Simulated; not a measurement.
**H6OSSi2: reading failed and doubtful runs**

Aim: try 3 inputs for H6OSSi2 as typed, read how each ends, and find what has to change.

The runs use an electronic-structure code, Gaussian basis; the settings change from run to run.

### 1 The relaxed structure

The structure was relaxed beforehand with PBE0-D4 in a triple-zeta def2 set.

10 atoms, charge 0, spin multiplicity 1.

Atoms are counted from 1 here; the program's logs count them from 0.

Bond lengths: Si1–O2 1.643 Å, Si1–H5 1.482 Å, Si1–H6 1.485 Å, Si1–H7 1.485 Å, O2–Si3 1.631 Å, Si3–S4 2.132 Å, Si3–H8 1.481 Å, Si3–H9 1.479 Å, S4–H10 1.344 Å. Angles: O2–Si1–H5 107.4°, O2–Si1–H6 110.2°, O2–Si1–H7 110.5°, H5–Si1–H6 109.7°, H5–Si1–H7 109.7°, H6–Si1–H7 109.3°, Si1–O2–Si3 140.8°, O2–Si3–S4 112.7°, O2–Si3–H8 110.5°, O2–Si3–H9 107.1°, S4–Si3–H8 104.2°, S4–Si3–H9 110.6°, H8–Si3–H9 111.8°, Si3–S4–H10 94.5°.

### 2 Attempt 1

in.yaml

```yaml
crystal:
  periodic: [false, false, false]
  atoms:
    - {symbol: Si, position_ang: [0.433215, 1.658509, 0.282833]}
    - {symbol: O, position_ang: [-0.422011, 0.504451, -0.514402]}
    - {symbol: Si, position_ang: [-0.866324, -1.059215, -0.380671]}
    - {symbol: S, position_ang: [0.552218, -2.227611, 0.700097]}
    - {symbol: H, position_ang: [0.166684, 2.952311, -0.389677]}
    - {symbol: H, position_ang: [1.884897, 1.352998, 0.221810]}
    - {symbol: H, position_ang: [0.006570, 1.734176, 1.703709]}
    - {symbol: H, position_ang: [-2.113451, -1.177946, 0.410013]}
    - {symbol: H, position_ang: [-1.033944, -1.583426, -1.753910]}
    - {symbol: H, position_ang: [1.475047, -2.205447, -0.277000]}
basis:
  gaussian: {orbitals: 6-31G}
magnetization: {spin_polarized: true, initial_magnetization: 8}
hamiltonian: {xc: {name: r2SCAN50}, dispersion: d4, pseudopotentials: {relativity: none}}
scf: {lower_state_search: off}
output: {forces: true}
```

Run with:

```console
$ dft run in.yaml --threads 2 --pin off --events-out ev --progress --plain --max-ram 4352MiB
```

The program printed (excerpt; [...] marks lines left out):

```text
Functional definition: r2SCAN50
  name "r2SCAN50"
  cite "Bursch, Neugebauer, Ehlert & Grimme, J. Chem. Phys. 156, 134105 (2022) doi:10.1063/5.0086040"
  cite "Furness, Kaplan, Ning, Perdew & Sun, J. Phys. Chem. Lett. 11, 8208 (2020) doi:10.1021/acs.jpclett.0c02405"
  cite "Furness, Kaplan, Ning, Perdew & Sun, J. Phys. Chem. Lett. 11, 9248 (2020) doi:10.1021/acs.jpclett.0c03077"
  parent r2scan
[...]
687 factors; integrals over basis functions are off by at most 2.8e-4 eV
[...]
mean field -28697.54335002 eV, -1054.6152662198 hartree, gradient 8.1e-6 eV, S^2 20.031270; 0 other end points of the search recorded, 0 dependent functions left out
[...]
reference -28697.54335938 eV, -1054.6152665637 hartree; 33, 25 occupied and 27, 35 virtual orbitals, 687 factors
Total energy: -28697.62466865 eV, -1054.6182546242 hartree
Atom 0 at     0.433215     1.658509     0.282833 Å, force     3.994653     0.333069     5.143922 eV/Å
Atom 1 at    -0.422011     0.504451    -0.514402 Å, force    -0.748590     4.524263    -2.352398 eV/Å
Atom 2 at    -0.866324    -1.059215    -0.380671 Å, force    -6.908322    -2.198196    -3.346482 eV/Å
Atom 3 at     0.552218    -2.227611     0.700097 Å, force     0.416798    -5.237305    11.775088 eV/Å
Atom 4 at     0.166684     2.952311    -0.389677 Å, force    -1.251323     2.215435    -2.233648 eV/Å
Atom 5 at     1.884897     1.352998     0.221810 Å, force     0.545756    -0.031075    -0.755169 eV/Å
Atom 6 at     0.006570     1.734176     1.703709 Å, force    -0.694275     0.182723     0.110954 eV/Å
Atom 7 at    -2.113451    -1.177946     0.410013 Å, force    -1.217765     0.372231     0.011728 eV/Å
Atom 8 at    -1.033944    -1.583426    -1.753910 Å, force    -0.603692    -0.027953    -1.654112 eV/Å
Atom 9 at     1.475047    -2.205447    -0.277000 Å, force     6.466758    -0.133191    -6.699884 eV/Å
Dipole moment:     0.016907     0.331273     0.277499 e Å
Checks for a lower state left out: stability, starts, cluster_reference, orbital_swaps, neighbouring_geometries, increment
```

Wall time 6 s (2 threads of Intel Xeon Platinum 8559C, shared host).

What is wrong: It ended without an error, which proves nothing about the input. The spin is set far too high for this molecule. It asks for 8 unpaired electrons; the ground state has 0. Its energy belongs to an excited spin state, not the ground state. Cure: set initial_magnetization back to that of the ground state.

### 3 Attempt 2

in.yaml

```yaml
crystal:
  periodic: [false, false, false]
  atoms:
    - {symbol: Si, position_ang: [1.031982, 3.644468, 0.620639]}
    - {symbol: O, position_ang: [-0.677824, 1.419554, -0.962236]}
    - {symbol: Si, position_ang: [-1.817824, -2.348304, -0.902898]}
    - {symbol: S, position_ang: [1.095160, -4.795262, 1.530782]}
    - {symbol: H, position_ang: [0.249191, 6.779252, -0.636943]}
    - {symbol: H, position_ang: [3.827884, 3.149608, 0.319210]}
    - {symbol: H, position_ang: [-0.196282, 4.327406, 3.782035]}
    - {symbol: H, position_ang: [-4.823174, -2.473642, 0.899163]}
    - {symbol: H, position_ang: [-1.969012, -3.600499, -3.752193]}
    - {symbol: H, position_ang: [3.689689, -4.857862, -0.669657]}
basis:
  gaussian: {orbitals: def2-TZVPP}
hamiltonian: {xc: {name: B97}}
scf: {lower_state_search: full}
```

Same command.

The program printed (excerpt; [...] marks lines left out):

```text
Functional definition: B97
  name "B97"
  cite "Becke, J. Chem. Phys. 107, 8554 (1997) doi:10.1063/1.475007"
[...]
      + integral(e_c_pw_opposite_spin*poly(b97_u_opposite, cos0, cos1, cos2))
1383 factors; their error is unknown
[...]
mean field -28696.75969520 eV, -1054.5864674363 hartree, gradient 2.2e-6 eV, S^2 0.000000; 10 other end points of the search recorded, 0 dependent functions left out
reference -28696.75975199 eV, -1054.5864695233 hartree; 29, 29 occupied and 212, 212 virtual orbitals, 1383 factors
Total energy: -28696.75975199 eV, -1054.5864695233 hartree
```

Wall time 76 s (2 threads of Intel Xeon Platinum 8559C, shared host); peak memory 0.76 GiB.

Diagnosis: It ended without an error, which proves nothing about the input. The geometry is stretched to more than twice its size. The shortest distance is 2.86 Å (Si1–H6), against 1.34 Å in the relaxed molecule. Its coordinates are also moved off the relaxed structure. Its energy is no property of the relaxed molecule. To mend it, use the relaxed coordinates.

### 4 Attempt 3

in.yaml

```yaml
crystal:
  periodic: [false, false, false]
  atoms:
    - {symbol: Si, position_ang: [0.259929, 1.160956, 0.197983]}
    - {symbol: O, position_ang: [-0.253207, 0.353116, -0.360081]}
    - {symbol: Si, position_ang: [-0.519794, -0.741450, -0.266470]}
    - {symbol: S, position_ang: [0.386553, -1.559328, 0.420058]}
    - {symbol: H, position_ang: [0.100011, 2.066618, -0.233806]}
    - {symbol: H, position_ang: [1.319428, 0.811799, 0.155267]}
    - {symbol: H, position_ang: [0.004599, 1.213923, 1.022225]}
    - {symbol: H, position_ang: [-1.268071, -0.706768, 0.287009]}
    - {symbol: H, position_ang: [-0.620366, -0.950055, -1.227737]}
    - {symbol: H, position_ang: [1.032533, -1.323268, -0.193900]}
basis:
  gaussian: {orbitals: aug-cc-pVDZ, fitting: {mean_field: cc-pVTZ-jkfit}}
hamiltonian: {xc: {name: r2SCANh}, pseudopotentials: {relativity: scalar}}
scf: {lower_state_search: light}
```

The command is unchanged.

The program printed (excerpt; [...] marks lines left out):

```text
Functional definition: r2SCANh
  name "r2SCANh"
  cite "Bursch, Neugebauer, Ehlert & Grimme, J. Chem. Phys. 156, 134105 (2022) doi:10.1063/5.0086040"
  cite "Furness, Kaplan, Ning, Perdew & Sun, J. Phys. Chem. Lett. 11, 8208 (2020) doi:10.1021/acs.jpclett.0c02405"
  cite "Furness, Kaplan, Ning, Perdew & Sun, J. Phys. Chem. Lett. 11, 9248 (2020) doi:10.1021/acs.jpclett.0c03077"
  parent r2scan
[...]
622 factors; integrals over basis functions are off by at most 2.0e-1 eV
[...]
mean field -28708.63119736 eV, -1055.0227370937 hartree, gradient 2.3e-5 eV, S^2 0.000000; 0 other end points of the search recorded, 0 dependent functions left out
reference -28708.63124269 eV, -1055.0227387597 hartree; 29, 29 occupied and 129, 129 virtual orbitals, 622 factors
Total energy: -28708.63124269 eV, -1055.0227387597 hartree
Relativity: scalar
```

Wall time 5.5 s (2 threads of Intel Xeon Platinum 8559C, shared host); peak memory 0.31 GiB.

Diagnosis: The run converged, but a converged run isn't a right one. The geometry is squeezed well below its size. The shortest distance is 0.86 Å (Si1–H7), against 1.34 Å in the relaxed molecule. Its energy is no property of the relaxed molecule. To mend it, use the relaxed coordinates.

### 5 How the tries ended

```tsv
attempt	level	ended	cause	time
1	r2SCAN50/6-31G	converged	the spin is set far too high for this molecule	6 s
2	B97/def2-TZVPP	converged	the geometry is stretched to more than twice its size	76 s
3	r2SCANh/aug-cc-pVDZ	converged	the geometry is squeezed well below its size	5.5 s
```

3 converged. The dangerous case is the input that converges on a wrong geometry, charge, spin, basis or grid: often only a look at the input shows it.
